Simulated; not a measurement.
# CH₅AlOSi: reading failed and doubtful runs

Aim: try 3 inputs for CH₅AlOSi as typed, read how each ends, and find what has to change.

The runs use an electronic-structure code, Gaussian basis; the settings change from run to run.

## 1. The molecule

An earlier PBE0-D4 in a triple-zeta def2 set relaxation fixed the geometry.

SMILES `C1[O][AlH][SiH2]1`, 9 atoms, charge 0, spin multiplicity 1.

Atoms are counted from 1 here; the program's logs count them from 0.

Bond lengths: C1–O2 1.440 Å, C1–Si4 1.934 Å, C1–H5 1.095 Å, C1–H6 1.095 Å, O2–Al3 1.723 Å, Al3–Si4 2.409 Å, Al3–H7 1.582 Å, Si4–H8 1.490 Å, Si4–H9 1.490 Å. Angles: O2–C1–Si4 104.5°, O2–C1–H5 109.7°, O2–C1–H6 109.7°, Si4–C1–H5 112.6°, Si4–C1–H6 112.6°, H5–C1–H6 107.7°, C1–O2–Al3 105.9°, O2–Al3–Si4 79.2°, O2–Al3–H7 124.8°, Si4–Al3–H7 156.0°, C1–Si4–Al3 70.3°, C1–Si4–H8 114.1°, C1–Si4–H9 114.1°, Al3–Si4–H8 122.5°, Al3–Si4–H9 122.5°, H8–Si4–H9 107.9°.

Geometry (Å):

```mol
CH5AlOSi
  3D, bonds by distance, orders not assigned

  9  9  0  0  0  0  0  0  0  0999 V2000
   -0.4945    0.8068   -0.5067 C   0  0
    0.9049    0.8698   -0.8403 O   0  0
    1.6492   -0.4433   -0.0088 Al  0  0
   -0.6455   -0.7219    0.6687 Si  0  0
   -1.0866    0.6950   -1.4211 H   0  0
   -0.8008    1.7410   -0.0244 H   0  0
    3.1917   -0.7906   -0.0645 H   0  0
   -1.5097   -1.8142    0.1382 H   0  0
   -1.1201   -0.3889    2.0418 H   0  0
  1  2  8  0
  2  3  8  0
  3  4  8  0
  1  5  8  0
  1  6  8  0
  3  7  8  0
  4  8  8  0
  4  9  8  0
  1  4  8  0
M  END
```

## 2. Attempt 1

The input, in.yaml:

```yaml
crystal:
  periodic: [false, false, false]
  atoms:
    - {symbol: C, position_ang: [-0.618152, 1.008539, -0.633436]}
    - {symbol: O, position_ang: [1.131093, 1.087222, -1.050361]}
    - {symbol: Al, position_ang: [2.061513, -0.554157, -0.010941]}
    - {symbol: Si, position_ang: [-0.806846, -0.902359, 0.835880]}
    - {symbol: H, position_ang: [-1.358283, 0.868759, -1.776350]}
    - {symbol: H, position_ang: [-1.001030, 2.176228, -0.030527]}
    - {symbol: H, position_ang: [3.989606, -0.988206, -0.080569]}
    - {symbol: H, position_ang: [-1.887115, -2.267776, 0.172725]}
    - {symbol: H, position_ang: [-1.400162, -0.486124, 2.552206]}
basis:
  gaussian: {orbitals: "6-311G**", fitting: {mean_field: cc-pVTZ-jkfit}}
total_charge: 1
magnetization: {spin_polarized: true, initial_magnetization: 1}
hamiltonian: {xc: {name: B97}}
```

Started as:

```sh
> dft run in.yaml --threads 2 --pin off --events-out ev --progress --plain --max-ram 4352MiB
```

Output:

```text
Error: <dir> can't be read: No such file or directory (os error 2)
```

It took 0.05 s on 2 threads of Intel Xeon 6975P-C, shared host.

**Diagnosis.** The program refused the input before any cycle. Its message: «<dir> can't be read: No such file or directory (os error 2)» The program finds no basis under the name given. Remedy: choose a basis that the program's library holds for every element. The input also asks for charge 1 and multiplicity 2, not those of the species named; set them back first. Its coordinates are also moved off the relaxed structure.

## 3. Attempt 2

The input, in.yaml:

```yaml
crystal:
  periodic: [false, false, false]
  atoms:
    - {symbol: C, position_ang: [-0.934510, 1.524691, -0.957616]}
    - {symbol: O, position_ang: [1.709966, 1.643642, -1.587917]}
    - {symbol: Al, position_ang: [3.116557, -0.837764, -0.016541]}
    - {symbol: Si, position_ang: [-1.219775, -1.364170, 1.263669]}
    - {symbol: H, position_ang: [-2.053426, 1.313373, -2.685454]}
    - {symbol: H, position_ang: [-1.513338, 3.289982, -0.046150]}
    - {symbol: H, position_ang: [6.031413, -1.493952, -0.121803]}
    - {symbol: H, position_ang: [-2.852906, -3.428382, 0.261122]}
    - {symbol: H, position_ang: [-2.116739, -0.734913, 3.858378]}
basis:
  gaussian: {orbitals: aug-cc-pVTZ}
hamiltonian: {xc: {name: revPBE0}, dispersion: d3bj}
```

Launched as before.

Output (excerpt; [...] marks lines left out):

```text
Functional definition: revPBE0
  name "revPBE0"
  cite "Zhang & Yang, Phys. Rev. Lett. 80, 890 (1998) doi:10.1103/PhysRevLett.80.890"
  cite "Adamo & Barone, J. Chem. Phys. 110, 6158 (1999) doi:10.1063/1.478522"
  cite "Perdew, Burke & Ernzerhof, Phys. Rev. Lett. 77, 3865 (1996) doi:10.1103/PhysRevLett.77.3865"
[...]
1445 factors; their error is unknown
[...]
mean field -17608.20438753 eV, -647.0895759722 hartree, gradient 1.8e-5 eV, S^2 0.000000; 5 other end points of the search recorded, 0 dependent functions left out
reference -17608.20450992 eV, -647.0895804699 hartree; 23, 23 occupied and 284, 284 virtual orbitals, 1445 factors
Total energy: -17608.55522040 eV, -647.1024688424 hartree
```

Run time: 21 s. Hardware: 2 threads of Intel Xeon 6975P-C, shared host; peak memory 1.1 GiB.

What is wrong: It ended without an error, which proves nothing about the input. The coordinates are in bohr but typed as ångström. The shortest distance is 2.07 Å (C1–H5), against 1.10 Å in the relaxed molecule. Its energy is no property of the relaxed molecule. To mend it, take the coordinates from the file in ångström.

## 4. Attempt 3

The input, in.yaml:

```yaml
crystal:
  periodic: [false, false, false]
  atoms:
    - {symbol: C, position_ang: [-1.087947, 1.775029, -1.114847]}
    - {symbol: O, position_ang: [1.990724, 1.913510, -1.848636]}
    - {symbol: Al, position_ang: [3.628263, -0.975316, -0.019257]}
    - {symbol: Si, position_ang: [-1.420049, -1.588152, 1.471150]}
    - {symbol: H, position_ang: [-2.390577, 1.529015, -3.126377]}
    - {symbol: H, position_ang: [-1.761812, 3.830162, -0.053727]}
    - {symbol: H, position_ang: [7.021707, -1.739243, -0.141802]}
    - {symbol: H, position_ang: [-3.321322, -3.991285, 0.303995]}
    - {symbol: H, position_ang: [-2.464285, -0.855578, 4.491882]}
basis:
  gaussian: {orbitals: aug-cc-pVDZ, final_grid: {core_spheres: 5, valence_spheres: 4, degree: 11}}
magnetization: {spin_polarized: true, initial_magnetization: 0}
hamiltonian: {xc: {name: CAM-B3LYP}}
output: {forces: true}
```

Same command.

Output (excerpt; [...] marks lines left out):

```text
Functional definition: CAM-B3LYP
  name "CAM-B3LYP"
  cite "Yanai, Tew & Handy, Chem. Phys. Lett. 393, 51 (2004) doi:10.1016/j.cplett.2004.06.011"
  cite "Iikura, Tsuneda, Yanai & Hirao, J. Chem. Phys. 115, 3540 (2001) doi:10.1063/1.1383587"
  cite "Becke, Phys. Rev. A 38, 3098 (1988) doi:10.1103/PhysRevA.38.3098"
  cite "Lee, Yang & Parr, Phys. Rev. B 37, 785 (1988) doi:10.1103/PhysRevB.37.785"
  cite "Vosko, Wilk & Nusair, Can. J. Phys. 58, 1200 (1980) doi:10.1139/p80-159"
[...]
  # Exact exchange under (alpha + beta erf(omega r))/r, Becke's under what is left of 1/r.
[...]
1427 factors; integrals over basis functions are off by at most 4.8e-4 eV
679 factors; integrals over basis functions are off by at most 4.1e-5 eV
[...]
Total energy: -17610.70218054 eV, -647.1813681720 hartree
Atom 0 at    -1.087947     1.775029    -1.114847 Å, force    -0.260695     0.451931    -0.285146 eV/Å
Atom 1 at     1.990724     1.913510    -1.848636 Å, force     0.015672    -0.647949     0.482282 eV/Å
Atom 2 at     3.628263    -0.975316    -0.019257 Å, force    -0.414502     0.638889    -0.393884 eV/Å
Atom 3 at    -1.420049    -1.588152     1.471150 Å, force    -0.279576    -0.172689     0.186581 eV/Å
Atom 4 at    -2.390577     1.529015    -3.126377 Å, force     0.403417     0.089916     0.574548 eV/Å
Atom 5 at    -1.761812     3.830162    -0.053727 Å, force     0.218421    -0.587097    -0.329437 eV/Å
Atom 6 at     7.021707    -1.739243    -0.141802 Å, force    -0.013254     0.014786    -0.008362 eV/Å
Atom 7 at    -3.321322    -3.991285     0.303995 Å, force     0.214488     0.286279     0.127355 eV/Å
Atom 8 at    -2.464285    -0.855578     4.491882 Å, force     0.116028    -0.074066    -0.353938 eV/Å
Dipole moment:     1.180931    -1.300822     0.732972 e Å
```

Run time: 80 s. Hardware: 2 threads of Intel Xeon 6975P-C, shared host; peak memory 0.7 GiB.

Diagnosis: It ended without an error, which proves nothing about the input. The geometry is stretched to more than twice its size. The shortest distance is 2.41 Å (C1–H5), against 1.10 Å in the relaxed molecule. Its energy is no property of the relaxed molecule. Fix: use the relaxed coordinates.

## 5. How the tries ended

| attempt | level | ended | cause | time |
| --- | --- | --- | --- | --- |
| 1 | B97/6-311G** | refused | the program finds no basis under the name given | 0.05 s |
| 2 | revPBE0/aug-cc-pVTZ | converged | the coordinates are in bohr but typed as ångström | 21 s |
| 3 | CAM-B3LYP/aug-cc-pVDZ | converged | the geometry is stretched to more than twice its size | 80 s |

**Reading.** 1 refused, 2 converged. A refusal costs next to no computing time. The dangerous case is the input that converges on a wrong geometry, charge, spin, basis or grid: often only a look at the input shows it.
